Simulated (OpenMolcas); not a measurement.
**Pd⁵⁺ among point charges: CASSCF and CASPT2 levels and susceptibility**

Aim: the splitting of the states of Pd⁵⁺ in the field of 6 point charges, its lowest levels with spin-orbit coupling and its magnetic susceptibility.

Program: OpenMolcas 26.06. Level of theory: state-averaged CASSCF and CASPT2, spin-orbit coupling by RASSI with atomic mean-field integrals. These are calculated values, not measurements, unless marked.

## (1) Starting point

| Property | Result |
| --- | --- |
| Species | Pd⁵⁺ (palladium, Z = 46, 41 electrons) |
| Basis | ANO-RCC-VDZP [6s5p3d1f], 43 functions |
| Scalar Hamiltonian | DKH2, point nucleus |
| Inactive shells | 1s 2s 2p 3s 3p 3d 4s 4p |
| Active space | 5 electrons in 5 orbitals (4d) |
| Some configurations of this space | 4d⁵ |
| Orbitals | optimised for each spin and parity, averaged over all roots |

The outer shells:

4d5
```
4d [↑ ][↑ ][↑ ][↑ ][↑ ]
```

The ion sits among 6 point charges of -1.7 e arranged as a trigonal antiprism (D3d), 1.93 Å from the ion, with a polar angle of 55.8° against the regular 54.74°.

Each step is its own input file, run in one work folder so that later steps find the files of earlier ones. Labels, J, g values, rates, χT and fits are worked out afterwards by a script from the matrices that RASSI stores. The input lists half of the charges; inversion (Group=XYZ) makes the rest.

## (2) GATEWAY and SEWARD: basis and integrals

File a.inp:

```
&GATEWAY
Coord
1

Pd 0.0 0.0 0.0
Basis=ANO-RCC-VDZP
Group=XYZ
NoMove
AngMom=0.0 0.0 0.0
AMFI
XField
3 Angstrom 0
0.000000 1.596839 1.083976 -1.700000
1.382903 -0.798420 1.083976 -1.700000
1.382903 0.798420 -1.083976 -1.700000
&SEWARD
```

Command:

```
$ OMP_NUM_THREADS=1 MOLCAS_MEM=1689 MOLCAS_PROJECT=a pymolcas a.inp > a.log
```

Standard output:

```text
Basis set label: PD.ANO-RCC...6S5P3D1F.

      Electronic valence basis set:
      ------------------
      Associated Effective Charge  46.000000 au
      Associated Actual Charge     46.000000 au
      Nuclear Model: Point charge

      Shell  nPrim  nBasis  Cartesian Spherical Contaminant
         s      21       6        X
         p      18       5        X
         d      13       3                 X
         f       6       1                 X
                  Relativistic Douglas-Kroll-Hess integrals:
                    - DKH order of Hamiltonian: 2
                    - DKH order of Properties : 0
                  Atomic mean-field integrals
```

## (3) CASSCF: sextets of even parity, 1 root

File a.inp:

```
&RASSCF
FileOrb=start.orb
Symmetry=1
Spin=6
nActEl=5 0 0
Inactive=9 9
Ras2=5 0
CIRoot=1 1 1
SDav=1
CIMx=300
Iter=120 100
PrWF=0.3
OrbListing=Nothing
MaxOrb=0
>>> COPY $Project.JobIph JOB001
```

Command:

```
$ OMP_NUM_THREADS=1 MOLCAS_MEM=1689 MOLCAS_PROJECT=a pymolcas a.inp > a.log
```

start.orb holds the contracted functions of the basis, ordered by shell, or the orbitals of the step before.

Standard output:

```text
Wave function specifications:
      -----------------------------

      Number of closed shell electrons          36
      Number of electrons in active shells       5
      Max number of holes in RAS1 space          0
      Max nr of electrons in RAS3 space          0
      Number of inactive orbitals               18
      Number of active orbitals                  5
      Number of secondary orbitals              20
      Spin quantum number                      2.5
      State symmetry                             1
Orbital specifications:
      -----------------------

      Symmetry species                           1   2
                                                ag  au
      Frozen orbitals                            0   0
      Inactive orbitals                          9   9
      Active orbitals                            5   0
      RAS1 orbitals                              0   0
      RAS2 orbitals                              5   0
      RAS3 orbitals                              0   0
      Secondary orbitals                         7  13
      Deleted orbitals                           0   0
      Number of basis functions                 21  22
      Number of CSFs                             1
      Number of root(s) required                 1
      Iter CI   SX   CI       RASSCF       Energy    max ROT     max BLB   max BLB  Level Ln srch  Step   QN
          iter iter root      energy       change     param      element    value   shift minimum  type update
 Nr of preliminary CI iterations:   1
      Total energies have been shifted. Add                -5000.00 au
        1   1    7    1   -48.82372542    0.00E+00   2.47E-01*   8  11 2  7.47E-01*  0.00   0.00    SX    NO
        2   1    7    1   -49.87870170   -1.05E+00*  4.34E-02    9  15 2  1.83E-01*  0.00   0.00    SX    NO
        3   1    6    1   -49.90839176   -2.97E-02*  2.09E-03    9  15 2  2.49E-02*  0.00   0.00    SX    NO
        4   1    6    1   -49.90863549   -2.44E-04*  1.15E-03   12  19 1  1.79E-03*  0.00   0.00    SX    NO
        5   1    5    1   -49.90864383   -8.34E-06*  2.05E-04    9  15 2  8.92E-04*  0.00   0.79    QN   YES
        6   1    4    1   -49.90864460   -7.65E-07*  8.42E-06    9  12 2 -2.81E-05   0.00   1.01    QN   YES
        7   1    3    1   -49.90864460   -5.09E-10   4.01E-06   12  16 1 -2.69E-06   0.00   0.97    QN   YES
      Convergence after  7 iterations
        8   1    3    1   -49.90864460   -2.09E-11   4.01E-06   12  16 1  9.85E-07   0.00   0.97    QN   YES
      Natural orbitals and occupation numbers for root  1
      sym 1:   1.000000   1.000000   1.000000   1.000000   1.000000
::    RASSCF root number  1 Total energy:  -5049.90864460
```

## (4) Reference wave functions, quartets of even parity, 24 roots

File a.inp:

```
&RASSCF
FileOrb=start.orb
Symmetry=1
Spin=4
nActEl=5 0 0
Inactive=9 9
Ras2=5 0
CIRoot=24 24 1
SDav=24
CIMx=300
Iter=120 100
PrWF=0.3
OrbListing=Nothing
MaxOrb=0
>>> COPY $Project.JobIph JOB002
```

Standard output (excerpt; [...] marks lines left out):

```text
[...]
      Number of active orbitals                  5
[...]
      Spin quantum number                      1.5
[...]
      Active orbitals                            5   0
[...]
      Number of CSFs                            24
      Number of root(s) required                24
[...]
      Convergence after  7 iterations
[...]
      Natural orbitals and occupation numbers for root  1
      sym 1:   1.620132   0.801697   1.198485   0.375318   1.004368
      Natural orbitals and occupation numbers for root  2
      sym 1:   1.188561   0.366330   1.616934   0.811439   1.016736
      Natural orbitals and occupation numbers for root  3
      sym 1:   1.000000   0.587449   0.587444   1.412551   1.412556
::    RASSCF root number  1 Total energy:  -5049.76956201
::    RASSCF root number  2 Total energy:  -5049.76956200
::    RASSCF root number  3 Total energy:  -5049.76924012
[...]
::    RASSCF root number 21 Total energy:  -5049.65640889
::    RASSCF root number 22 Total energy:  -5049.65231557
::    RASSCF root number 23 Total energy:  -5049.65161430
::    RASSCF root number 24 Total energy:  -5049.65161429
```

## (5) CASSCF: doublets of even parity, 75 roots

File a.inp:

```
&RASSCF
FileOrb=start.orb
Symmetry=1
Spin=2
nActEl=5 0 0
Inactive=9 9
Ras2=5 0
CIRoot=75 75 1
SDav=75
CIMx=300
Iter=120 100
PrWF=0.3
OrbListing=Nothing
MaxOrb=0
>>> COPY $Project.JobIph JOB003
```

Standard output (excerpt; [...] marks lines left out):

```text
[...]
      Number of active orbitals                  5
[...]
      Spin quantum number                      0.5
[...]
      Active orbitals                            5   0
[...]
      Number of CSFs                            75
      Number of root(s) required                75
[...]
      Convergence after  6 iterations
[...]
      Natural orbitals and occupation numbers for root  1
      sym 1:   1.744734   0.253543   1.003448   0.253541   1.744733
      Natural orbitals and occupation numbers for root  2
      sym 1:   1.710581   0.271940   1.027755   0.251887   1.737837
      Natural orbitals and occupation numbers for root  3
      sym 1:   1.718090   0.235529   1.730856   0.289414   1.026111
::    RASSCF root number  1 Total energy:  -5049.70993032
::    RASSCF root number  2 Total energy:  -5049.70988755
::    RASSCF root number  3 Total energy:  -5049.70988755
[...]
::    RASSCF root number 27 Total energy:  -5049.64642048
::    RASSCF root number 28 Total energy:  -5049.64594770
::    RASSCF root number 29 Total energy:  -5049.64352090
::    RASSCF root number 30 Total energy:  -5049.64352089
```

## (6) RASSI: spin-orbit coupling between the states

File a.inp:

```
&RASSI
NrOfJobIphs=3 1 24 75
1
1 2 3 4 5 6 7 8 9 10 11 12 13 14 15 16 17 18 19 20 21 22 23 24
1 2 3 4 5 6 7 8 9 10 11 12 13 14 15 16 17 18 19 20 21 22 23 24 25 26 27
28 29 30 31 32 33 34 35 36 37 38 39 40 41 42 43 44 45 46 47 48 49 50 51
52 53 54 55 56 57 58 59 60 61 62 63 64 65 66 67 68 69 70 71 72 73 74 75
IphNames
JOB001
JOB002
JOB003
EJob
SpinOrbit
DIPRint=1.0
SOCoupling=1000.0
Subsets=2
Property=9
'ANGMOM' 1 'ANGMOM' 2 'ANGMOM' 3 'MLTPL  1' 1 'MLTPL  1' 2 'MLTPL  1' 3
'AMFI' 1 'AMFI' 2 'AMFI' 3
SOProperty=3
'ANGMOM' 1 'ANGMOM' 2 'ANGMOM' 3
```

Command:

```
$ OMP_NUM_THREADS=1 MOLCAS_MEM=1689 MOLCAS_PROJECT=a pymolcas a.inp > a.log
```

Standard output:

```text
SPIN-FREE ENERGIES:
  (Shifted by EMIN (a.u.) =      -5049.9086446001)

 SF State       Relative EMIN(au)   Rel lowest level(eV)    D:o, cm**(-1)      L_eff

     1             0.0000000000        0.0000000000              0.0000         0.0
     2             0.1390825934        3.7846301703          30525.1009         3.5
     3             0.1390825956        3.7846302292          30525.1014         3.5
     4             0.1394044811        3.7933891805          30595.7471         3.5
     5             0.1479648196        4.0263278560          32474.5242         4.0
     6             0.1479648290        4.0263281117          32474.5263         4.0
     7             0.1486260079        4.0443197060          32619.6383         4.0
     8             0.1506401799        4.0991281201          33061.6980         4.0
     9             0.1506401814        4.0991281597          33061.6983         4.0
    10             0.1509139106        4.1065767115          33121.7749         4.0
    11             0.1809582511        4.9241248650          39715.7455         2.1
    12             0.1809582511        4.9241248650          39715.7455         2.1
    13             0.1812187347        4.9312129857          39772.9150         2.1
    14             0.1838560109        5.0029769273          40351.7302         2.0
    15             0.1838560318        5.0029774952          40351.7348         2.0
    16             0.1871370068        5.0922573721          41071.8256         2.0
    17             0.1882249844        5.1218627529          41310.6091         2.0
    18             0.1882250147        5.1218635770          41310.6157         2.0
    26             0.1987142795        5.4072910123          43612.7432         5.4
    27             0.1987570523        5.4084549202          43622.1308         5.4
    28             0.1987570540        5.4084549652          43622.1312         5.4
    29             0.2067324609        5.6254768428          45372.5306         5.6
    30             0.2079630006        5.6589615345          45642.6029         5.8
    31             0.2079630018        5.6589615662          45642.6032         5.8
    32             0.2083308074        5.6689700684          45723.3272         5.8
    33             0.2105259392        5.7287026452          46205.1029         5.7
    34             0.2105259419        5.7287027200          46205.1035         5.7
    35             0.2110241382        5.7422593310          46314.4449         5.7
    36             0.2134156397        5.8073354024          46839.3188         5.9
    37             0.2134156411        5.8073354398          46839.3191         5.9
    38             0.2162457378        5.8843462963          47460.4536         6.0
    39             0.2321340047        6.3166880624          50947.5251         3.7
    40             0.2322379041        6.3195153097          50970.3284         3.7
    41             0.2322379058        6.3195153546          50970.3288         3.7
    42             0.2389096102        6.5010616817          52434.5986         2.9
    43             0.2389096112        6.5010617075          52434.5988         2.9
    44             0.2461511724        6.6981146269          54023.9378         3.6
    45             0.2470785040        6.7233486063          54227.4636         3.5
    46             0.2470785074        6.7233486990          54227.4643         3.5
    19             0.2497669034        6.7965036788          54817.4990         3.0
Eigenvalues of complex Hamiltonian:
   -----------------------------------
  (Shifted by EMIN (a.u.) =      -5049.9086446001)

 SO State       Relative EMIN(au)   Rel lowest level(eV)    D:o, cm**(-1)     J-value

     1            -0.0025252572        0.0000000000              0.0000         2.4
     2            -0.0025252572        0.0000000000              0.0000         2.4
     3            -0.0025203025        0.0001348233              1.0874         2.1
     4            -0.0025203025        0.0001348233              1.0874         2.1
     5            -0.0025136942        0.0003146440              2.5378         1.2
     6            -0.0025136942        0.0003146440              2.5378         1.2
     7             0.1321599168        3.6649702906          29559.9789         3.0
     8             0.1321599168        3.6649702906          29559.9789         3.0
     9             0.1351232729        3.7456073180          30210.3604         3.4
    10             0.1351232729        3.7456073180          30210.3604         3.4
    11             0.1354422819        3.7542879948          30280.3748         3.3
    12             0.1354422819        3.7542879948          30280.3748         3.3
    13             0.1356870938        3.7609496650          30334.1048         3.1
    14             0.1356870938        3.7609496650          30334.1048         3.1
    15             0.1360993666        3.7721681812          30424.5882         2.6
    16             0.1360993666        3.7721681812          30424.5882         2.6
    17             0.1382630354        3.8310446086          30899.4586         2.8
    18             0.1382630354        3.8310446086          30899.4586         2.8
    19             0.1419062576        3.9301817352          31699.0535         2.6
    20             0.1419062576        3.9301817352          31699.0535         2.6
    21             0.1441852075        3.9921951210          32199.2252         3.1
    22             0.1441852075        3.9921951210          32199.2252         3.1
    23             0.1446427198        4.0046446637          32299.6375         2.9
    24             0.1446427198        4.0046446637          32299.6375         2.9
    25             0.1464849917        4.0547754356          32703.9694         3.8
    26             0.1464849917        4.0547754356          32703.9694         3.8
    27             0.1469183955        4.0665689551          32799.0906         4.2
    28             0.1469183955        4.0665689551          32799.0906         4.2
    29             0.1471247151        4.0721831976          32844.3725         4.3
    30             0.1471247151        4.0721831976          32844.3725         4.3
    31             0.1472382834        4.0752735478          32869.2979         3.7
    32             0.1472382834        4.0752735478          32869.2979         3.7
    33             0.1475492669        4.0837358392          32937.5508         3.6
    34             0.1475492669        4.0837358392          32937.5508         3.6
    35             0.1476753261        4.0871660854          32965.2176         3.8
    36             0.1476753261        4.0871660854          32965.2176         3.8
    37             0.1489012966        4.1205264438          33234.2871         3.4
    38             0.1489012966        4.1205264438          33234.2871         3.4
    39             0.1489332092        4.1213948284          33241.2911         3.4
    40             0.1489332092        4.1213948284          33241.2911         3.4
    41             0.1491923401        4.1284461410          33298.1637         3.2
Weights of the five most important spin-orbit-free states for each spin-orbit state.

 SO State  Total energy (au)           Spin-free states, spin, and weights
 -------------------------------------------------------------------------------------------------------
    1        -0.002525       1 2.5  0.9851   16 1.5  0.0057    4 1.5  0.0030    3 1.5  0.0010    2 1.5  0.0010
    2        -0.002525       1 2.5  0.9851   16 1.5  0.0057    4 1.5  0.0030    3 1.5  0.0010    2 1.5  0.0010
    3        -0.002520       1 2.5  0.9852   16 1.5  0.0038    4 1.5  0.0020   17 1.5  0.0017   18 1.5  0.0017
    4        -0.002520       1 2.5  0.9852   16 1.5  0.0038    4 1.5  0.0020   17 1.5  0.0017   18 1.5  0.0017
    5        -0.002514       1 2.5  0.9853   17 1.5  0.0031   18 1.5  0.0031    2 1.5  0.0024    3 1.5  0.0024
    6        -0.002514       1 2.5  0.9853   17 1.5  0.0031   18 1.5  0.0031    2 1.5  0.0024    3 1.5  0.0024
    7         0.132160       3 1.5  0.2884    2 1.5  0.2884    4 1.5  0.2587   26 0.5  0.0129   27 0.5  0.0127
    8         0.132160       3 1.5  0.2884    2 1.5  0.2884    4 1.5  0.2587   26 0.5  0.0129   27 0.5  0.0127
    9         0.135123       3 1.5  0.3121    2 1.5  0.3121    4 1.5  0.2978   13 1.5  0.0130   12 1.5  0.0085
   10         0.135123       3 1.5  0.3121    2 1.5  0.3121    4 1.5  0.2978   13 1.5  0.0130   12 1.5  0.0085
   11         0.135442       2 1.5  0.3770    3 1.5  0.3770    4 1.5  0.1772   11 1.5  0.0099   12 1.5  0.0099
   12         0.135442       2 1.5  0.3770    3 1.5  0.3770    4 1.5  0.1772   11 1.5  0.0099   12 1.5  0.0099
```

Time for these steps: 24 s (1 thread of Arm Neoverse V1, shared host).

Spin-free states, with their symmetry labels:

| state | degeneracy | E (cm-1) | free-ion L (%) |
| --- | --- | --- | --- |
| 6A1 | 1 | 0 | S (100) |
| 4E | 2 | 30525 | G (77) |
| 4A2 | 1 | 30596 | G (77) |
| 4E | 2 | 32475 | G (97) |
| 4A1 | 1 | 32620 | G (98) |
| 4E | 2 | 33062 | G (100) |
| 4A1 | 1 | 33122 | G (100) |
| 4E | 2 | 39716 | D (93) |
| 4A1 | 1 | 39773 | D (94) |
| 4E | 2 | 40352 | D (60) |
| 4A2 | 1 | 41072 | P (77) |
| 4E | 2 | 41311 | P (47) |
| 2A1 | 1 | 43613 | I (67) |
| 2E | 2 | 43622 | I (66) |
| 2A2 | 1 | 45373 | I (82) |
| 2E | 2 | 45643 | I (86) |
| 2A2 | 1 | 45723 | I (86) |
| 2E | 2 | 46205 | I (87) |
| 2A1 | 1 | 46314 | I (88) |
| 2E | 2 | 46839 | I (95) |
| 2A1 | 1 | 47460 | I (100) |
| 2A1 | 1 | 50948 | D (50) |
| 2E | 2 | 50970 | D (49) |
| 2E | 2 | 52435 | D (77) |

With spin-orbit coupling:

```tsv
E (cm-1)	Degeneracy	Label	2S+1	g
0.0	2	E1/2	6	1.88 5.93 5.93
1.1	2	E3/2	6	0.00 0.00 5.99
2.5	2	E1/2	6	0.06 0.06 9.87
29560	2	E1/2	4	1.84 2.54 2.54
30210	2	E3/2	4	0.00 0.00 3.28
30280	2	E1/2	4	1.47 1.47 3.88
30334	2	E1/2	4	1.74 2.78 2.78
30425	2	E3/2	4	0.00 0.00 4.08
30899	2	E1/2	4	2.28 2.66 2.66
31699	2	E1/2	4	1.73 1.97 1.97
32199	2	E1/2	4	2.20 3.80 3.80
32300	2	E3/2	4	0.00 0.00 6.07
32704	2	E1/2	4	2.43 2.43 7.58
32799	2	E3/2	4	0.00 0.00 1.33
32844	2	E1/2	4	1.02 3.20 3.20
32869	2	E1/2	4	0.79 3.27 3.27
32938	2	E3/2	4	0.00 0.00 5.56
32965	2	E1/2	4	1.14 2.87 2.87
33234	2	E1/2	4	0.03 0.03 2.58
33241	2	E3/2	4	0.00 0.00 4.28
33298	2	E1/2	4	3.20 3.57 3.57
37277	2	E3/2	4	0.00 0.00 3.83
37297	2	E1/2	4	1.64 1.64 2.20
38156	2	E1/2	4	0.48 0.48 1.83
```

The table of states holds 24 of 67 computed; the rest, higher up, is left out. Principal g values are given for doublets only; a zero marks a field direction without first-order Zeeman splitting.

Powder χT (cm³ K/mol): 4.23 at 2 K, 4.34 at 5 K, 4.35 at 10 K, 4.36 at 20 K, 4.36 at 50 K, 4.36 at 100 K, 4.36 at 150 K, 4.36 at 200 K, 4.36 at 250 K, 4.36 at 300 K.

Orbitals of the lowest block (energies include the constant potential of the surroundings):

| shell | space | energy (hartree) | mean occupation | ⟨r²⟩ (bohr²) |
| --- | --- | --- | --- | --- |
| 1s | inactive | -899.1591 | 2.000 | 0.00133 |
| 2s | inactive | -134.5016 | 2.000 | 0.0224 |
| 2p | inactive | -120.4343 | 6.000 | 0.0177 |
| 3s | inactive | -25.6729 | 2.000 | 0.163 |
| 3p | inactive | -20.9169 | 6.000 | 0.165 |
| 3d | inactive | -13.3375 | 10.000 | 0.151 |
| 4s | inactive | -3.8437 | 2.000 | 1.02 |
| 4p | inactive | -2.3381 | 6.000 | 1.15 |
| 4d | RAS2 |  | 5.000 | 1.68 |

(Continued in part 2 of 2.)
